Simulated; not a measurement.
# CH7BSSi: single points with varied inputs

Aim: run CH7BSSi under a spread of inputs, and see what each costs and gives.

Computed with an electronic-structure code, Gaussian basis. Level: the settings change from run to run.

## Step 1: The molecule

The structure was relaxed beforehand with PBE0-D4 in a triple-zeta def2 set.

SMILES `CBS[SiH3]`, 11 atoms, charge 0, spin multiplicity 1.

Atoms are counted from 1 here; the program's logs count them from 0.

Bond lengths: C1–B2 1.556 Å, C1–H5 1.097 Å, C1–H6 1.091 Å, C1–H7 1.097 Å, B2–S3 1.793 Å, B2–H8 1.200 Å, S3–Si4 2.149 Å, Si4–H9 1.483 Å, Si4–H10 1.484 Å, Si4–H11 1.483 Å. Angles: B2–C1–H5 109.4°, B2–C1–H6 115.0°, B2–C1–H7 109.4°, H5–C1–H6 108.7°, H5–C1–H7 105.1°, H6–C1–H7 108.7°, C1–B2–S3 120.7°, C1–B2–H8 120.8°, S3–B2–H8 118.5°, B2–S3–Si4 99.2°, S3–Si4–H9 110.3°, S3–Si4–H10 107.0°, S3–Si4–H11 110.3°, H9–Si4–H10 109.7°, H9–Si4–H11 109.7°, H10–Si4–H11 109.7°.

## Step 2: PBE0/def2-mTZVP

This run has D4 dispersion.

File in.yaml:

```yaml
crystal:
  periodic: [false, false, false]
  atoms:
    - {symbol: C, position_ang: [-1.043535, 1.952693, 0.081441]}
    - {symbol: B, position_ang: [-0.433241, 0.533052, -0.103888]}
    - {symbol: S, position_ang: [0.993697, 0.018431, 0.851399]}
    - {symbol: Si, position_ang: [1.233316, -1.968838, 0.070203]}
    - {symbol: H, position_ang: [-1.046134, 2.477216, -0.881604]}
    - {symbol: H, position_ang: [-0.539935, 2.579226, 0.819119]}
    - {symbol: H, position_ang: [-2.100018, 1.861636, 0.361021]}
    - {symbol: H, position_ang: [-0.906841, -0.240545, -0.888890]}
    - {symbol: H, position_ang: [0.018064, -2.776785, 0.334966]}
    - {symbol: H, position_ang: [2.397039, -2.571798, 0.766252]}
    - {symbol: H, position_ang: [1.492985, -1.921287, -1.389317]}
basis:
  gaussian: {orbitals: def2-mTZVP}
hamiltonian: {xc: {name: PBE0}, dispersion: d4}
```

Launch:

```
$ dft run in.yaml --threads 2 --pin off --events-out ev --progress --plain --max-ram 4352MiB
```

Standard output:

```text
Functional definition: PBE0
  name "PBE0"
  cite "Adamo & Barone, J. Chem. Phys. 110, 6158 (1999) doi:10.1063/1.478522"
  cite "Perdew, Burke & Ernzerhof, Phys. Rev. Lett. 77, 3865 (1996) doi:10.1103/PhysRevLett.77.3865"
  parent pbe
  parameter a = 0.25
  parameter kappa = 0.804
  parameter beta = 0.06672455060314922
  exchange = (1 - a)*pbe_x(kappa = kappa, mu = beta*pi^2/3) + a*exact_x
  correlation = pbe_c(beta = beta)
1118 factors; their error is unknown
mean field evaluation 1: about -20526.9920 eV, gradient 4.9e1 eV
mean field evaluation 2: about -20524.8942 eV, gradient 5.3e1 eV
mean field evaluation 4: about -20532.6012 eV, gradient 2.9e0 eV
mean field evaluation 8: about -20532.6257 eV, gradient 1.8e-2 eV
mean field evaluation 16: about -20532.7280 eV, gradient 1.6e-5 eV
mean field -20532.72800866 eV, -754.5638367353 hartree, gradient 1.6e-5 eV, S^2 0.000000; 0 other end points of the search recorded, 0 dependent functions left out
reference -20532.72804403 eV, -754.5638380351 hartree; 24, 24 occupied and 79, 79 virtual orbitals, 1118 factors
Total energy: -20532.92376711 eV, -754.5710307258 hartree
```

It took 1.6 s on 2 threads of Arm Neoverse V1, shared host.

## Step 3: B3LYP/def2-TZVPD

Options: multiplicity 3, the search for lower states set to off.

in.yaml, as its differences from that of step 2:

```diff
@@ -15,3 +15,6 @@
 basis:
-  gaussian: {orbitals: def2-mTZVP}
-hamiltonian: {xc: {name: PBE0}, dispersion: d4}
+  gaussian: {orbitals: def2-TZVPD}
+magnetization: {spin_polarized: true, initial_magnetization: 2}
+hamiltonian: {xc: {name: B3LYP}}
+scf: {lower_state_search: off}
+output: {forces: true}
```

Launched as before.

Standard output:

```text
Functional definition: B3LYP
  name "B3LYP"
  cite "Stephens, Devlin, Chabalowski & Frisch, J. Phys. Chem. 98, 11623 (1994) doi:10.1021/j100096a001"
  cite "Becke, Phys. Rev. A 38, 3098 (1988) doi:10.1103/PhysRevA.38.3098"
  cite "Lee, Yang & Parr, Phys. Rev. B 37, 785 (1988) doi:10.1103/PhysRevB.37.785"
  cite "Vosko, Wilk & Nusair, Can. J. Phys. 58, 1200 (1980) doi:10.1139/p80-159"
  parameter a0 = 0.2
  parameter ax = 0.72
  parameter ac = 0.81
  exchange = (1 - a0 - ax)*slater_x + ax*b88_x + a0*exact_x
  correlation = (1 - ac)*vwn_rpa_c + ac*lyp_c
these checks for a lower state are left out or cut short: stability, starts, cluster_reference, orbital_swaps, neighbouring_geometries, increment
1281 factors; their error is unknown
mean field evaluation 1: about -20529.7500 eV, gradient 4.3e1 eV
mean field evaluation 2: about -20493.3417 eV, gradient 7.9e1 eV
mean field evaluation 4: about -20539.2937 eV, gradient 5.9e0 eV
mean field evaluation 8: about -20539.4775 eV, gradient 1.7e-1 eV
mean field evaluation 16: about -20539.4895 eV, gradient 5.2e-4 eV
mean field -20539.48951545 eV, -754.8123175269 hartree, gradient 6.7e-6 eV, S^2 2.007430; 0 other end points of the search recorded, 0 dependent functions left out
the calculation of the forces begins
reference -20539.48984130 eV, -754.8123295014 hartree; 25, 23 occupied and 201, 203 virtual orbitals, 1281 factors
Total energy: -20539.48984130 eV, -754.8123295014 hartree
Atom 0 at    -1.043535     1.952693     0.081441 Å, force    -0.088951     0.160014     0.005217 eV/Å
Atom 1 at    -0.433241     0.533052    -0.103888 Å, force    -2.155182     0.265492    -1.695201 eV/Å
Atom 2 at     0.993697     0.018431     0.851399 Å, force     1.910109    -0.765497     1.238231 eV/Å
Atom 3 at     1.233316    -1.968838     0.070203 Å, force     0.540763    -0.674787     0.130228 eV/Å
Atom 4 at    -1.046134     2.477216    -0.881604 Å, force    -0.003752     0.231430     0.043138 eV/Å
Atom 5 at    -0.539935     2.579226     0.819119 Å, force    -0.052437     0.145523     0.027332 eV/Å
Atom 6 at    -2.100018     1.861636     0.361021 Å, force    -0.062818     0.197698     0.112366 eV/Å
Atom 7 at    -0.906841    -0.240545    -0.888890 Å, force     0.243451    -0.153156     0.128244 eV/Å
Atom 8 at     0.018064    -2.776785     0.334966 Å, force    -0.128764     0.247266     0.027832 eV/Å
Atom 9 at     2.397039    -2.571798     0.766252 Å, force    -0.085765     0.089599    -0.029906 eV/Å
Atom 10 at     1.492985    -1.921287    -1.389317 Å, force    -0.116653     0.256418     0.012518 eV/Å
Dipole moment:     0.444009    -0.419621     0.168804 e Å
Checks for a lower state left out: stability, starts, cluster_reference, orbital_swaps, neighbouring_geometries, increment
```

It took 12 s on 2 threads of Arm Neoverse V1, shared host; peak memory 0.67 GiB.

Largest force 2.755 eV/Å, dipole 3.04 D, ⟨S²⟩ 2.007.

## Step 4: B2GP-PLYP/aug-cc-pVDZ

This run has a point charge of 2.00 e beside it, high accuracy.

in.yaml, as its differences from that of step 3:

```diff
@@ -15,6 +15,5 @@
 basis:
-  gaussian: {orbitals: def2-TZVPD}
-magnetization: {spin_polarized: true, initial_magnetization: 2}
-hamiltonian: {xc: {name: B3LYP}}
-scf: {lower_state_search: off}
+  gaussian: {orbitals: aug-cc-pVDZ, point_charges: [{charge: 2.00, position_ang: [6.361, 0.458, -0.557]}]}
+hamiltonian: {xc: {name: B2GP-PLYP}}
+accuracy: high
 output: {forces: true}
```

The command is unchanged.

Standard output:

```text
Functional definition: B2GP-PLYP
  name "B2GP-PLYP"
  cite "Karton, Tarnopolsky, Lamère, Schatz & Martin, J. Phys. Chem. A 112, 12868 (2008) doi:10.1021/jp801805p"
  cite "Becke, Phys. Rev. A 38, 3098 (1988) doi:10.1103/PhysRevA.38.3098"
  cite "Lee, Yang & Parr, Phys. Rev. B 37, 785 (1988) doi:10.1103/PhysRevB.37.785"
  parameter a = 0.65
  parameter c = 0.36
  exchange = (1 - a)*b88_x + a*exact_x
  correlation = (1 - c)*lyp_c + c*(mp2_os + mp2_ss)
3276 factors; integrals over basis functions are off by at most 3.6e-9 eV
mean field evaluation 1: about -20520.7233 eV, gradient 3.7e1 eV
mean field evaluation 2: about -20520.7256 eV, gradient 3.7e1 eV
mean field evaluation 4: about -20524.1952 eV, gradient 2.3e0 eV
mean field evaluation 8: about -20524.2176 eV, gradient 4.9e-2 eV
mean field evaluation 16: about -20524.2177 eV, gradient 1.2e-5 eV
mean field -20524.21765996 eV, -754.2510871891 hartree, gradient 4.4e-8 eV, S^2 0.000000; 0 other end points of the search recorded, 0 dependent functions left out
12 core orbitals not correlated: weight in the atoms' cores, before any rotation towards them, 1.000 or more for the frozen orbitals, at most 0.000 for the correlated occupied ones
reference -20524.21769195 eV, -754.2510883649 hartree; 12, 12 occupied and 139, 139 virtual orbitals, 3276 factors
second order -15.47626874 eV of doubles, -0.00000000 eV of singles
the calculation of the forces begins
Total energy: -20529.78914870 eV, -754.4558356239 hartree
Atom 0 at    -1.043535     1.952693     0.081441 Å, force     0.158010    -0.104240     0.042252 eV/Å
Atom 1 at    -0.433241     0.533052    -0.103888 Å, force    -0.765285     0.370933    -0.480273 eV/Å
Atom 2 at     0.993697     0.018431     0.851399 Å, force     0.874365     0.216166     0.524518 eV/Å
Atom 3 at     1.233316    -1.968838     0.070203 Å, force    -0.477964    -0.664753    -0.095964 eV/Å
Atom 4 at    -1.046134     2.477216    -0.881604 Å, force    -0.037230     0.071745    -0.163002 eV/Å
Atom 5 at    -0.539935     2.579226     0.819119 Å, force     0.044465     0.118536     0.130728 eV/Å
Atom 6 at    -2.100018     1.861636     0.361021 Å, force    -0.145578    -0.017874     0.030408 eV/Å
Atom 7 at    -0.906841    -0.240545    -0.888890 Å, force     0.050542    -0.078809     0.017025 eV/Å
Atom 8 at     0.018064    -2.776785     0.334966 Å, force     0.087593     0.027104    -0.002980 eV/Å
Atom 9 at     2.397039    -2.571798     0.766252 Å, force     0.250982     0.022504     0.029008 eV/Å
Atom 10 at     1.492985    -1.921287    -1.389317 Å, force     0.149638     0.057410    -0.090213 eV/Å
Dipole moment:    -0.653326    -0.072363    -0.074638 e Å
```

Run time: 53 s. Hardware: 2 threads of Arm Neoverse V1, shared host; peak memory 0.88 GiB.

Largest force 1.042 eV/Å, dipole 3.18 D.

## Step 5: SVWN5/def2-SVPD

Set apart from the defaults: multiplicity 3, a point charge of 2.00 e beside it, high accuracy, the search for lower states set to full.

in.yaml, as its differences from that of step 4:

```diff
@@ -15,5 +15,6 @@
 basis:
-  gaussian: {orbitals: aug-cc-pVDZ, point_charges: [{charge: 2.00, position_ang: [6.361, 0.458, -0.557]}]}
-hamiltonian: {xc: {name: B2GP-PLYP}}
+  gaussian: {orbitals: def2-SVPD, point_charges: [{charge: 2.00, position_ang: [5.369, -0.185, -0.036]}]}
+magnetization: {spin_polarized: true, initial_magnetization: 2}
+hamiltonian: {xc: {name: SVWN5}}
 accuracy: high
-output: {forces: true}
+scf: {lower_state_search: full}
```

Same command.

Standard output:

```text
Functional definition: SVWN5
  name "SVWN5"
  cite "Dirac, Proc. Camb. Phil. Soc. 26, 376 (1930) doi:10.1017/S0305004100016108"
  cite "Slater, Phys. Rev. 81, 385 (1951) doi:10.1103/PhysRev.81.385"
  cite "Vosko, Wilk & Nusair, Can. J. Phys. 58, 1200 (1980) doi:10.1139/p80-159"
  exchange = slater_x
  correlation = vwn5_c
2933 factors; integrals over basis functions are off by at most 3.7e-9 eV
mean field evaluation 1: about -20437.0523 eV, gradient 3.9e1 eV
mean field evaluation 2: about -20437.0449 eV, gradient 3.9e1 eV
mean field evaluation 4: about -20442.5337 eV, gradient 1.8e1 eV
mean field evaluation 8: about -20443.8777 eV, gradient 9.6e0 eV
mean field evaluation 16: about -20445.0559 eV, gradient 4.7e-1 eV
mean field evaluation 32: about -20442.3547 eV, gradient 8.7e0 eV
mean field evaluation 64: about -20445.0369 eV, gradient 2.6e-1 eV
mean field evaluation 96: about -20425.5063 eV, gradient 2.6e1 eV
mean field evaluation 128: about -20444.6584 eV, gradient 5.9e0 eV
mean field evaluation 160: about -20445.0162 eV, gradient 2.3e0 eV
mean field evaluation 192: about -20371.7921 eV, gradient 9.4e1 eV
mean field evaluation 224: about -20425.4946 eV, gradient 3.8e1 eV
mean field -20445.06521939 eV, -751.3422886497 hartree, gradient 3.2e-8 eV, S^2 2.001458; 18 other end points of the search recorded, 0 dependent functions left out
reference -20445.06522429 eV, -751.3422888296 hartree; 25, 23 occupied and 122, 124 virtual orbitals, 2933 factors
Total energy: -20445.06522429 eV, -751.3422888296 hartree
```

It took 26 s on 2 threads of Arm Neoverse V1, shared host; peak memory 0.67 GiB.

⟨S²⟩ 2.001.

## Step 6: PBE/6-31G

Set apart from the defaults: charge -1, multiplicity 2.

in.yaml, as its differences from that of step 5:

```diff
@@ -15,6 +15,6 @@
 basis:
-  gaussian: {orbitals: def2-SVPD, point_charges: [{charge: 2.00, position_ang: [5.369, -0.185, -0.036]}]}
-magnetization: {spin_polarized: true, initial_magnetization: 2}
-hamiltonian: {xc: {name: SVWN5}}
-accuracy: high
-scf: {lower_state_search: full}
+  gaussian: {orbitals: 6-31G}
+total_charge: -1
+magnetization: {spin_polarized: true, initial_magnetization: 1}
+hamiltonian: {xc: {name: PBE}}
+output: {forces: true}
```

Launched as before.

Standard output:

```text
Functional definition: PBE
  name "PBE"
  cite "Perdew, Burke & Ernzerhof, Phys. Rev. Lett. 77, 3865 (1996) doi:10.1103/PhysRevLett.77.3865"
  parent pbe
  parameter kappa = 0.804
  parameter beta = 0.06672455060314922
  exchange = pbe_x(kappa = kappa, mu = beta*pi^2/3)
  correlation = pbe_c(beta = beta)
757 factors; integrals over basis functions are off by at most 2.0e-4 eV
mean field evaluation 1: about -20521.6636 eV, gradient 2.6e1 eV
mean field evaluation 2: about -20508.2695 eV, gradient 5.0e1 eV
mean field evaluation 4: about -20523.5919 eV, gradient 1.3e1 eV
mean field evaluation 8: about -20524.0004 eV, gradient 1.1e1 eV
mean field evaluation 16: about -20525.6756 eV, gradient 1.3e-1 eV
mean field evaluation 32: about -20525.2106 eV, gradient 3.2e0 eV
mean field -20525.67605381 eV, -754.3046821746 hartree, gradient 2.1e-6 eV, S^2 0.754147; 5 other end points of the search recorded, 0 dependent functions left out
the calculation of the forces begins
reference -20525.67609124 eV, -754.3046835500 hartree; 25, 24 occupied and 33, 34 virtual orbitals, 757 factors
Total energy: -20525.67609124 eV, -754.3046835500 hartree
Atom 0 at    -1.043535     1.952693     0.081441 Å, force    -0.168439     0.111746    -0.360455 eV/Å
Atom 1 at    -0.433241     0.533052    -0.103888 Å, force    -1.606205    -0.018922    -0.963861 eV/Å
Atom 2 at     0.993697     0.018431     0.851399 Å, force     1.837680     0.231621     2.057587 eV/Å
Atom 3 at     1.233316    -1.968838     0.070203 Å, force     0.537667     0.013987     0.007729 eV/Å
Atom 4 at    -1.046134     2.477216    -0.881604 Å, force    -0.045845     0.664978    -0.483400 eV/Å
Atom 5 at    -0.539935     2.579226     0.819119 Å, force     0.223352     0.327112     0.372937 eV/Å
Atom 6 at    -2.100018     1.861636     0.361021 Å, force    -0.548689     0.169744     0.301505 eV/Å
Atom 7 at    -0.906841    -0.240545    -0.888890 Å, force    -0.189219    -0.306074    -0.308977 eV/Å
Atom 8 at     0.018064    -2.776785     0.334966 Å, force    -0.705852    -0.384825    -0.002768 eV/Å
Atom 9 at     2.397039    -2.571798     0.766252 Å, force     0.591143    -0.441340     0.209074 eV/Å
Atom 10 at     1.492985    -1.921287    -1.389317 Å, force     0.074407    -0.368028    -0.829370 eV/Å
Dipole moment:     0.184925    -0.249329     0.060530 e Å
```

Wall time 5.5 s (2 threads of Arm Neoverse V1, shared host).

Largest force 2.768 eV/Å, ⟨S²⟩ 0.754.

[end of part 1 of 2]
